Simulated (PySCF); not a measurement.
# TeF: basis, grid and Hamiltonian

The method stays; parts of the set-up, such as the basis or the Hamiltonian, are changed.

Method: each script names its method and basis; program: PySCF 2.14.0.

5 further runs of the same task are left out: 2 for a known fault of the program, 3 that didn't finish.

## Step 1: The system as given

TeF: 2 atoms, charge 0, spin multiplicity 2.

Bond lengths: Te1–F2 1.838 Å.

## Step 2: The base run

The input, input.py:

```python
from pyscf import gto, dft

mol = gto.M(
    atom='Te 0 0 0; F 0 0 1.838',
    basis='lanl2dz',
    ecp={'Te': 'lanl2dz'},
    charge=0,
    spin=1,
    verbose=4,
)
mf = dft.UKS(mol, xc='mn15')
mf.kernel()
mf.stability(internal=True, external=True)
mf.dip_moment()
print('orbital energies (hartree):', [e[max(0, n-3):n+3].round(4) for e, n in zip(mf.mo_energy, mol.nelec)])
```

Command:

```console
$ python input.py
```

The log of this run is left out.

It gives: E(SCF) = -107.718250 Eh, 9 cycles, ⟨S²⟩ = 0.751, μ = 2.57 D, internal stable; real -> complex unstable; UHF/UKS -> GHF/GKS unstable.

The bond length is a typed value, not an optimised one.

## Step 3: Def2-svp

Edit 1 changes basis set: lanl2dz → def2-svp. The core potential changes with it: totals don't compare.

Edit input.py of step 2 so:

```diff
@@ -4,4 +4,4 @@
     atom='Te 0 0 0; F 0 0 1.838',
-    basis='lanl2dz',
-    ecp={'Te': 'lanl2dz'},
+    basis='def2-svp',
+    ecp={'Te': 'def2-svp'},
     charge=0,
```

Command:

```console
$ python input.py
```

Output:

```text
PySCF version 2.14.0

[INPUT] verbose = 4
[INPUT] num. atoms = 2
[INPUT] num. electrons = 33
[INPUT] charge = 0
[INPUT] spin (= nelec alpha-beta = 2S) = 1
[INPUT] symmetry False subgroup None
[INPUT] Mole.unit = angstrom
[INPUT] Symbol           X                Y                Z      unit          X                Y                Z       unit  Magmom
[INPUT]  1 Te     0.000000000000   0.000000000000   0.000000000000 AA    0.000000000000   0.000000000000   0.000000000000 Bohr   0.0
[INPUT]  2 F      0.000000000000   0.000000000000   1.838000000000 AA    0.000000000000   0.000000000000   3.473316616951 Bohr   0.0

nuclear repulsion = 62.1883991070294
number of shells = 16
number of NR pGTOs = 85
number of NR cGTOs = 40
basis = def2-svp
ecp = {'Te': 'def2-svp'}

******** <class 'pyscf.dft.uks.UKS'> ********
method = UKS
initial guess = minao
damping factor = 0
level_shift factor = 0
DIIS = <class 'pyscf.scf.diis.CDIIS'>
diis_start_cycle = 1
diis_space = 8
diis_damp = 0
SCF conv_tol = 1e-09
SCF conv_tol_grad = None
SCF max_cycles = 50
direct_scf = True
direct_scf_tol = 1e-13
number electrons alpha = 17  beta = 16
XC library pyscf.dft.libxc version 7.0.0
    S. Lehtola, C. Steigemann, M. J.T. Oliveira, and M. A.L. Marques.,  SoftwareX 7, 1–5 (2018)
XC functionals = mn15
    H. S. Yu, X. He, S. L. Li, and D. G. Truhlar.,  Chem. Sci. 7, 5032-5051 (2016)
    H. S. Yu, X. He, S. L. Li, and D. G. Truhlar.,  Chem. Sci. 7, 5032-5051 (2016)
radial grids:
    Treutler-Ahlrichs [JCP 102, 346 (1995); DOI:10.1063/1.469408] (M4) radial grids

becke partition: Becke, JCP 88, 2547 (1988); DOI:10.1063/1.454033
pruning grids: <function nwchem_prune>
grids dens level: 3
symmetrized grids: False
atomic radii adjust function: <function treutler_atomic_radii_adjust>
small_rho_cutoff = 0
Set gradient conv threshold to 3.16228e-05
tot grids = 36224
init E= -339.825627299778
[... the frontier-level lines of each cycle are left out ...]

cycle= 1 E= -365.568208597614  delta_E= -25.7  |g|= 2.18  |ddm|= 5.43
cycle= 2 E= -365.93521388284  delta_E= -0.367  |g|= 1.78  |ddm|= 4.35
cycle= 3 E= -366.91100431107  delta_E= -0.976  |g|= 0.544  |ddm|= 1.83
cycle= 4 E= -366.995707922314  delta_E= -0.0847  |g|= 0.229  |ddm|= 0.445
cycle= 5 E= -367.013396650815  delta_E= -0.0177  |g|= 0.00957  |ddm|= 0.158
cycle= 6 E= -367.013604490299  delta_E= -0.000208  |g|= 0.00457  |ddm|= 0.0253
cycle= 7 E= -367.013633608416  delta_E= -2.91e-05  |g|= 0.000734  |ddm|= 0.0105
cycle= 8 E= -367.013634512079  delta_E= -9.04e-07  |g|= 0.000175  |ddm|= 0.00197
cycle= 9 E= -367.013634552905  delta_E= -4.08e-08  |g|= 5.33e-05  |ddm|= 0.000363
cycle= 10 E= -367.013634557921  delta_E= -5.02e-09  |g|= 1.94e-05  |ddm|= 0.000152
cycle= 11 E= -367.013634558378  delta_E= -4.57e-10  |g|= 4.84e-06  |ddm|= 4.15e-05
Extra cycle  E= -367.013634558405  delta_E= -2.73e-11  |g|= 4.19e-06  |ddm|= 1.15e-05
converged SCF energy = -367.013634558405  <S^2> = 0.75213042  2S+1 = 2.0021293
uhf_internal: lowest eigs of H = [2.71511599e-06 1.18982024e-01 2.63881743e-01]
<class 'pyscf.dft.uks.UKS'> wavefunction is stable in the internal stability analysis
uhf_real2complex: lowest eigs of H = [-0.01076526  0.08213196  0.08440522]
<class 'pyscf.dft.uks.UKS'> wavefunction has an real -> complex instability
uhf_external: lowest eigs of H = [-0.02502691 -0.01528651  0.04884302]
<class 'pyscf.dft.uks.UKS'> wavefunction has an UHF/UKS -> GHF/GKS instability
Dipole moment(X, Y, Z, Debye):  0.00000, -0.00000, -2.03298
orbital energies (hartree): [array([-0.4781, -0.2941, -0.2575, -0.0448,  0.2129,  0.3197]), array([-0.468 , -0.4668, -0.2443, -0.1223, -0.0302,  0.2356])]
```

Wall time 20 s (1 thread, shared host).

Outcome: E(SCF) = -367.013635 Eh, 11 cycles, ⟨S²⟩ = 0.752, μ = 2.03 D, internal stable; real -> complex unstable; UHF/UKS -> GHF/GKS unstable.

## Step 4: Sto-3g (core potential off)

Edit 2 changes basis set: lanl2dz → sto-3g; core potential: on → off. The core potential changes with it: totals don't compare.

Edit input.py of step 2 so:

```diff
@@ -4,4 +4,3 @@
     atom='Te 0 0 0; F 0 0 1.838',
-    basis='lanl2dz',
-    ecp={'Te': 'lanl2dz'},
+    basis='sto-3g',
     charge=0,
```

Command:

```console
$ python input.py
```

Output:

```text
[... 4 set-up lines left out, the same as in an earlier log ...]
[INPUT] num. electrons = 61
[... 8 set-up lines left out, the same as in an earlier log ...]
nuclear repulsion = 134.741531398564
number of shells = 14
number of NR pGTOs = 96
number of NR cGTOs = 32
basis = sto-3g
ecp = {}
[... 15 set-up lines left out, the same as in an earlier log ...]
number electrons alpha = 31  beta = 30
[... 16 set-up lines left out, the same as in an earlier log ...]
init E= -6623.72923717861
[... the frontier-level lines of each cycle are left out ...]

cycle= 1 E= -6643.26941801109  delta_E= -19.5  |g|= 0.119  |ddm|=  1.7
cycle= 2 E= -6643.26887249906  delta_E= 0.000546  |g|= 0.0951  |ddm|= 0.295
cycle= 3 E= -6643.275592063  delta_E= -0.00672  |g|= 0.0368  |ddm|= 0.228
cycle= 4 E= -6643.27694637726  delta_E= -0.00135  |g|= 0.0016  |ddm|= 0.0707
cycle= 5 E= -6643.27694904522  delta_E= -2.67e-06  |g|= 0.000339  |ddm|= 0.00292
cycle= 6 E= -6643.27694931995  delta_E= -2.75e-07  |g|= 3.88e-05  |ddm|= 0.00171
cycle= 7 E= -6643.27694932455  delta_E= -4.6e-09  |g|= 1.01e-05  |ddm|= 0.000224
cycle= 8 E= -6643.27694932482  delta_E= -2.71e-10  |g|= 2.08e-06  |ddm|= 5.79e-05
Extra cycle  E= -6643.27694932485  delta_E= -3.27e-11  |g|= 2e-06  |ddm|= 1.92e-05
converged SCF energy = -6643.27694932485  <S^2> = 0.7501654  2S+1 = 2.0001654
uhf_internal: lowest eigs of H = [6.97917205e-06 2.77801973e-01 3.26109476e-01]
<class 'pyscf.dft.uks.UKS'> wavefunction is stable in the internal stability analysis
uhf_real2complex: lowest eigs of H = [-0.02849387  0.12572777  0.12835663]
<class 'pyscf.dft.uks.UKS'> wavefunction has an real -> complex instability
uhf_external: lowest eigs of H = [-0.05461411 -0.02681881  0.09838398]
<class 'pyscf.dft.uks.UKS'> wavefunction has an UHF/UKS -> GHF/GKS instability
Dipole moment(X, Y, Z, Debye): -0.00000, -0.00000,  0.47721
orbital energies (hartree): [array([-0.3188, -0.1723, -0.1501,  0.135 ]), array([-0.3033, -0.2955, -0.1345, -0.0202,  0.1519])]
```

Run time: 12 s. Hardware: 1 thread, shared host.

Result: E(SCF) = -6643.276949 Eh, 8 cycles, ⟨S²⟩ = 0.750, μ = 0.48 D (reversed against the base), internal stable; real -> complex unstable; UHF/UKS -> GHF/GKS unstable.

No relativity is included for the heavy element.

## Step 5: Comparison

| run | E(SCF) (hartree) | from base (eV) | cycles | gap, α spin (eV) | SCF dipole (D) | functions | after the SCF |
| --- | --- | --- | --- | --- | --- | --- | --- |
| base | -107.718250 | 0 | 9 | 5.88 | 2.57 | 17 | unstable: real -> complex, UHF/UKS -> GHF/GKS |
| def2-svp | -367.013635 | not comparable | 11 | 5.79 | 2.03 | 40 | unstable: real -> complex, UHF/UKS -> GHF/GKS |
| sto-3g (core potential off) | -6643.276949 | not comparable | 8 | 7.76 | 0.48 | 32 | unstable: real -> complex, UHF/UKS -> GHF/GKS |

Wall time on 1 thread, shared host, start-up included: base 4.4 s; def2-svp 20 s; sto-3g (core potential off) 12 s.

What this shows: The dearest run is “def2-svp”, at 20 s against 4.4 s.
